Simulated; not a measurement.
**CdS: varying the input**

Aim: change settings of a sound input for CdS at random, sound and unsound, see how each run ends, and step back from each failure until it runs.

Computed with an electronic-structure code (DFT PBE, scalar-relativistic, plane waves, PAW for the reference; the trials change it, as their inputs show, unless a step's input says otherwise).

19 further runs of the same task are left out: 5 that didn't finish, 14 set aside as unsound or not needed.

## (1) The system as given

Symmetry: Fm-3m, No. 225, cubic system. Conventional cell: a = 5.506 Å, b = 5.506 Å, c = 5.506 Å, α = 90.00°, β = 90.00°, γ = 90.00°. Cd (site symmetry m-3m) has 6 S at 2.75 Å as nearest neighbours. S (site symmetry m-3m) is surrounded by 6 Cd at 2.75 Å.

As a file:

```xyz
2
Lattice="0.0000 2.7532 2.7532 2.7532 0.0000 2.7532 2.7532 2.7532 0.0000" Properties=species:S:1:pos:R:3 pbc="T T T"
Cd    0.0000    0.0000    0.0000
S     2.7532    2.7532    2.7532
```

Source of the structure: the Materials Project (structure only). It is taken as it stands there.

## (2) The reference input

Input file input.yaml:

```yaml
crystal:
  lattice:
    - [0.0, 2.753244, 2.753244]
    - [2.753244, 0.0, 2.753244]
    - [2.753244, 2.753244, 0.0]
  atoms:
    - { symbol: Cd, position: [0.0, 0.0, 0.0] }
    - { symbol: S, position: [0.5, 0.5, 0.5] }
basis:
  ecutwfc: 420
kpoints:
  mp_grid: { grid: [4, 4, 4] }
hamiltonian:
  xc: pbe
scf:
  occupations: { method: gaussian, width: 0.1 }
output:
  forces: true
  stress: true
  eigenvalues: true
```

Its results, from an earlier run: -4578.7404 eV/atom at zero smearing, pressure -0.09 GPa, largest force 0.000 eV/Å, gap on the mesh 0.22 eV, in 6 SCF cycles and 2.5 s.

These settings were drawn at random to show what each does; none of the numbers is a converged property of the crystal. Energies are extrapolated to zero smearing. Many trials also carry a cap on SCF cycles, which stays when other changes are undone.

## (3) Trial 1

input.yaml: that of step 2 with these lines changed.

```diff
@@ -10,2 +10,3 @@
   ecutwfc: 420
+  ecutrho_ratio: 2
 kpoints:
@@ -16,2 +17,3 @@
   occupations: { method: gaussian, width: 0.1 }
+  max_iter: 73
 output:
```

The run is started by

```bash
> dft run input.yaml --threads 1 --pin off --max-ram 1331MiB --backend cpu --events-out ev --progress --plain --runs-dir out
```

Output, shortened:

```text
Warning: basis.ecutrho_ratio = 2 (ecutrho = 840 eV) is below the records' recommended 1680 eV
settings of this run that can trade accuracy for cost: basis.ecutrho_ratio < 4. Do not mix this run's numbers with those of runs without the same settings; the input reference describes each key
Warning: RAYON_NUM_THREADS=1 ignored (pool sized by the plan → 1); use --threads N
[...]
Pseudopotentials: kind: paw
Pseudopotential: Cd, paw, valence charge 20, recommended cutoff 420 eV (normal), Cd.paw
Pseudopotential: S, paw, valence charge 6, recommended cutoff 420 eV (normal), S.paw
Functional definition: PBE
[...]
Crystal: 2 atoms, lattice volume = 41.741 Å³
Basis set: ecut = 420 eV, 869 PW (Γ), exchange–correlation on 48×48×48 points (8 copies of the dense FFT grid, shifted against one another)
Bands: 17, of which v1, the nominal top of the filled ones, is band 13 counted from 1 (12 counted from 0)
Symmetry: 48 space group operations
Space group: Fm-3m (ITA 225), of the structure as read, at distance tolerance 3.5e-5 Å
k-points: 8 of 64
[...]
SCF iter   1: F=—  HF=-9157.482067 eV  |F-HF|=—  |Δ(HF+E_count)|=         —  Δρ=2.73e-3  dr2=5.49e-3  ethr=1.77e-3  ⟨swp⟩=4.5  Hψ=624  notcnv=0
[...]
SCF iter   6: F=-9157.481364 eV  HF=-9157.481364 eV  |F-HF|=3.77e-10  |Δ(HF+E_count)|=   7.47e-9  Δρ=1.37e-6  dr2=3.48e-10  ethr=1.36e-10  ⟨swp⟩=2.0  Hψ=471  notcnv=0
[...]
SCF converged after 6 iterations
Free energy (F): -9157.481364 eV
[...]
E sigma→0 (E₀):  -9157.480164 eV
Entropy (-TS):   -0.002401 eV (-1.200 meV/atom)
Fermi energy:    9.539755 eV
[...]
--- Forces (eV/Å), atoms counted from 1 ---
  atom   1  Cd    -0.00000000     0.00000000     0.00000000
  atom   2  S      0.00000000     0.00000000     0.00000000
[...]
--- Stress (GPa, compression-positive) ---
       -0.099354       0.000000      -0.000000
        0.000000      -0.099354      -0.000000
       -0.000000      -0.000000      -0.099354
  P = ⅓ Tr σ = -0.0994 GPa (-0.994 kbar)
--- Band table (eV; the first three rows and the last of 8) ---
  k-point 0: bands = ["-92.1941", "-53.2688", "-53.2688", "-53.2688", "-3.2461", "1.7831", "1.7831", "1.7831", "1.7851", "1.7851", "8.6973", "8.6973", "8.6973", "10.2280", "18.5625", "18.5625", "18.5625"]
[...]
settings of this run that can trade accuracy for cost: basis.ecutrho_ratio < 4. Do not mix this run's numbers with those of runs without the same settings; the input reference describes each key
```

Run time: 2.1 s. Hardware: 1 thread of an x86-64 CPU, shared host; peak memory 0.28 GiB.

The run converges in 6 SCF iterations on 8 irreducible k-points: energy 0.34 meV per atom above the reference, pressure -0.10 GPa, gap between the k-points 0.22 eV. It warns that the density cutoff lies under the recommended one.

## (4) Trial 2

Input file input.yaml:

```yaml
crystal:
  lattice:
    - [0.0, 2.753244, 2.753244]
    - [2.753244, 0.0, 2.753244]
    - [2.753244, 2.753244, 0.0]
  atoms:
    - { symbol: Cd, position: [0.0, 0.0, 0.0] }
    - { symbol: S, position: [0.5, 0.5, 0.5] }
basis:
  ecutwfc: "16 Ry"
kpoints:
  mp_grid: { grid: [4, 4, 4], kspacing: 0.4 }
hamiltonian:
  xc: r2scan
scf:
  occupations: { method: marzari }
  convergence: { dr2_threshold: "1e-9 eV" }
  max_iter: 96
output:
  forces: true
  stress: true
  eigenvalues: true
  dos: { projected: true }
```

The run is started by

```bash
> dft run input.yaml --threads 1 --pin off --max-ram 1331MiB --backend cpu --events-out ev --progress --plain --runs-dir out
```

Output:

```text
Error: YAML parse error: error: line 16 column 26: unknown occupation method `marzari` (expected fermi_dirac | gaussian | methfessel_paxton | cold | fixed | tetrahedron | tetrahedron_uncorrected | explicit)
  --> <input>:16:26
   |
14 |   xc: r2scan
15 | scf:
16 |   occupations: { method: marzari }
   |                          ^ unknown occupation method `marzari` (expected fermi_dirac | gaussian | methfessel_paxton | cold | fixed | tetrahedron | tetrahedron_uncorrected | explicit)
17 |   convergence: { dr2_threshold: "1e-9 eV" }
18 |   max_iter: 96
   |
```

It took 0.06 s on 1 thread, shared host; peak memory 0.05 GiB.

The program refuses the input.

## (5) Trial 2, with the occupations set back

input.yaml: that of step 4 with these lines changed.

```diff
@@ -15,3 +15,3 @@
 scf:
-  occupations: { method: marzari }
+  occupations: { method: gaussian, width: 0.1 }
   convergence: { dr2_threshold: "1e-9 eV" }
```

The run is started by

```bash
> dft run input.yaml --threads 1 --pin off --max-ram 1331MiB --backend cpu --events-out ev --progress --plain --runs-dir out
```

Output:

```text
Error: invalid value for `kpoints.mp_grid.kspacing`: mutually exclusive with `grid` — set one or the other
```

Wall time 0.6 s (1 thread, shared host); peak memory 0.09 GiB.

The program refuses the input.

## (6) Trial 2, with the k-points set back

input.yaml: that of step 5 with these lines changed.

```diff
@@ -11,3 +11,3 @@
 kpoints:
-  mp_grid: { grid: [4, 4, 4], kspacing: 0.4 }
+  mp_grid: { grid: [4, 4, 4] }
 hamiltonian:
```

The run is started by

```bash
> dft run input.yaml --threads 1 --pin off --max-ram 1331MiB --backend cpu --events-out ev --progress --plain --runs-dir out
```

Output, shortened:

```text
Warning: basis.ecutwfc = 217.691089967904 eV is below the records' recommended 500 eV, and the density's cutoff is lower with it unless basis.ecutrho_ratio is high enough to keep the records' density cutoff: compare with a run at a higher cutoff
Warning: output.stress: scf.convergence.dr2_threshold = 1e-9 eV is looser than the 2e-10 eV advised for a printed stress (1e-10 eV for each atom of the cell: 2). What an SCF threshold leaves in a stress goes as its square root, and in the free energy as the threshold itself, and one [...]
Warning: RAYON_NUM_THREADS=1 ignored (pool sized by the plan → 1); use --threads N
[...]
Pseudopotentials: kind: paw
Pseudopotential: Cd, paw, valence charge 20, recommended cutoff 500 eV (meta_gga), Cd.paw
Pseudopotential: S, paw, valence charge 6, recommended cutoff 500 eV (meta_gga), S.paw
Functional definition: r2SCAN
[...]
Crystal: 2 atoms, lattice volume = 41.741 Å³
Basis set: ecut = 217.691089967904 eV, 307 PW (Γ), exchange–correlation on 80×80×80 points (64 copies of the dense FFT grid, shifted against one another)
Bands: 17, of which v1, the nominal top of the filled ones, is band 13 counted from 1 (12 counted from 0)
Symmetry: 48 space group operations
Space group: Fm-3m (ITA 225), of the structure as read, at distance tolerance 3.5e-5 Å
k-points: 8 of 64
[...]
SCF iter   1: F=—  HF=-9169.423440 eV  |F-HF|=—  |Δ(HF+E_count)|=         —  Δρ=6.83e-2  dr2=8.07e-1  dr2_τ=2.32e-1  ethr=1.77e-3  ⟨swp⟩=4.9  Hψ=612  notcnv=0
[...]
SCF iter   8: F=-9169.122588 eV  HF=-9169.122588 eV  |F-HF|=1.82e-11  |Δ(HF+E_count)|=   3.34e-9  Δρ=2.16e-7  dr2=2.88e-11  dr2_τ=2.08e-12  ethr=3.85e-12  ⟨swp⟩=4.2  Hψ=452  notcnv=0
[...]
SCF converged after 8 iterations
Free energy (F): -9169.122588 eV
[...]
E sigma→0 (E₀):  -9169.122588 eV
Entropy (-TS):   -0.000000 eV (-0.000 meV/atom)
Fermi energy:    9.514891 eV
[...]
--- Forces (eV/Å), atoms counted from 1 ---
  atom   1  Cd    -0.00000000     0.00000000     0.00000000
  atom   2  S      0.00000000    -0.00000000    -0.00000000
[...]
--- Stress (GPa, compression-positive) ---
       -1.128469      -0.000000      -0.000000
       -0.000000      -1.128469      -0.000000
        0.000000      -0.000000      -1.128469
  P = ⅓ Tr σ = -1.1285 GPa (-11.285 kbar)
--- Band table (eV; the first three rows and the last of 8) ---
  k-point 0: bands = ["-97.2058", "-57.0699", "-57.0699", "-57.0699", "-3.8969", "0.5819", "0.5819", "0.5819", "0.7040", "0.7040", "8.4621", "8.4621", "8.4621", "10.6193", "18.9530", "18.9530", "18.9530"]
[...]
```

Wall time 2.8 s (1 thread of an x86-64 CPU, shared host); peak memory 0.31 GiB.

The run converges in 8 SCF iterations on 8 irreducible k-points: pressure -1.13 GPa, gap between the k-points 0.74 eV. It warns that the cutoff lies under the recommended one; that the typed SCF threshold is loose for the stress.

## (7) Trial 3

input.yaml: that of step 2 with these lines changed.

```diff
@@ -11,3 +11,4 @@
 kpoints:
-  mp_grid: { grid: [4, 4, 4] }
+  mp_grid: { grid: [2, 2, 2] }
+  band_path: { path: [[0, 0, 0], [0.5, 0, 0], [0.5, 0.5, 0.5]], npoints: 4 }
 hamiltonian:
```

The run is started by

```bash
> dft run input.yaml --threads 1 --pin off --max-ram 1331MiB --backend cpu --events-out ev --progress --plain --runs-dir out
```

Output, shortened:

```text
[...]
NSCF: frozen V_eff on 9 k-points
SCF converged after 7 iterations
Free energy (F): -9155.840835 eV
[...]
E sigma→0 (E₀):  -9155.813275 eV
Entropy (-TS):   -0.055121 eV (-27.560 meV/atom)
Fermi energy:    9.642910 eV
[...]
--- Forces (eV/Å), atoms counted from 1 ---
  atom   1  Cd     0.00000000    -0.00000000     0.00000000
  atom   2  S      0.00000000     0.00000000     0.00000000
[...]
--- Stress (GPa, compression-positive) ---
        6.318535      -0.000000      -0.000000
        0.000000       6.318535       0.000000
       -0.000000      -0.000000       6.318535
  P = ⅓ Tr σ = 6.3185 GPa (63.185 kbar)
--- Band table (eV) ---
  k-point 0: bands = ["-92.2166", "-53.2897", "-53.2897", "-53.2897", "-3.0766", "1.7636", "1.7636", "1.7636", "1.7745", "1.7745", "8.8651", "8.8651", "8.8651", "10.3312", "18.6459", "18.6459", "18.6459"]
[...]
```

It took 2.5 s on 1 thread of an x86-64 CPU, shared host; peak memory 0.28 GiB.

The run converges in 7 SCF iterations on 3 irreducible k-points: energy 834 meV per atom above the reference, pressure 6.32 GPa, gap between the k-points 0.08 eV.

## (8) Trial 4

input.yaml: that of step 2 with these lines changed.

```diff
@@ -8,4 +8,3 @@
     - { symbol: S, position: [0.5, 0.5, 0.5] }
-basis:
-  ecutwfc: 420
+basis: {}
 kpoints:
@@ -14,4 +13,7 @@
   xc: pbe
+  pseudopotentials: { kind: nc }
 scf:
   occupations: { method: gaussian, width: 0.1 }
+  eigensolver: { mixed_precision: false }
+  max_iter: 85
 output:
```

The run is started by

```bash
> dft run input.yaml --threads 1 --pin off --max-ram 1331MiB --backend cpu --events-out ev --progress --plain --runs-dir out
```

Output, shortened:

```text
[...]
SCF converged after 7 iterations
Free energy (F): -5067.591515 eV
[...]
E sigma→0 (E₀):  -5067.590361 eV
Entropy (-TS):   -0.002308 eV (-1.154 meV/atom)
Fermi energy:    9.633494 eV
[...]
--- Forces (eV/Å), atoms counted from 1 ---
  atom   1  Cd    -0.00000000     0.00000000    -0.00000000
  atom   2  S      0.00000000    -0.00000000     0.00000000
[...]
--- Stress (GPa, compression-positive) ---
       -0.127279      -0.000000      -0.000000
        0.000000      -0.127279       0.000000
       -0.000000       0.000000      -0.127279
  P = ⅓ Tr σ = -0.1273 GPa (-1.273 kbar)
--- Band table (eV; the first three rows and the last of 8) ---
  k-point 0: bands = ["-92.1213", "-53.1785", "-53.1785", "-53.1785", "-3.1518", "1.8725", "1.8725", "1.8725", "1.8758", "1.8758", "8.7901", "8.7901", "8.7901", "10.3199", "18.6610", "18.6610", "18.6610"]
[...]
```

Wall time 3.2 s (1 thread of an x86-64 CPU, shared host); peak memory 0.33 GiB.

The run converges in 7 SCF iterations on 8 irreducible k-points: pressure -0.13 GPa, gap between the k-points 0.23 eV.

[end of part 1 of 2]
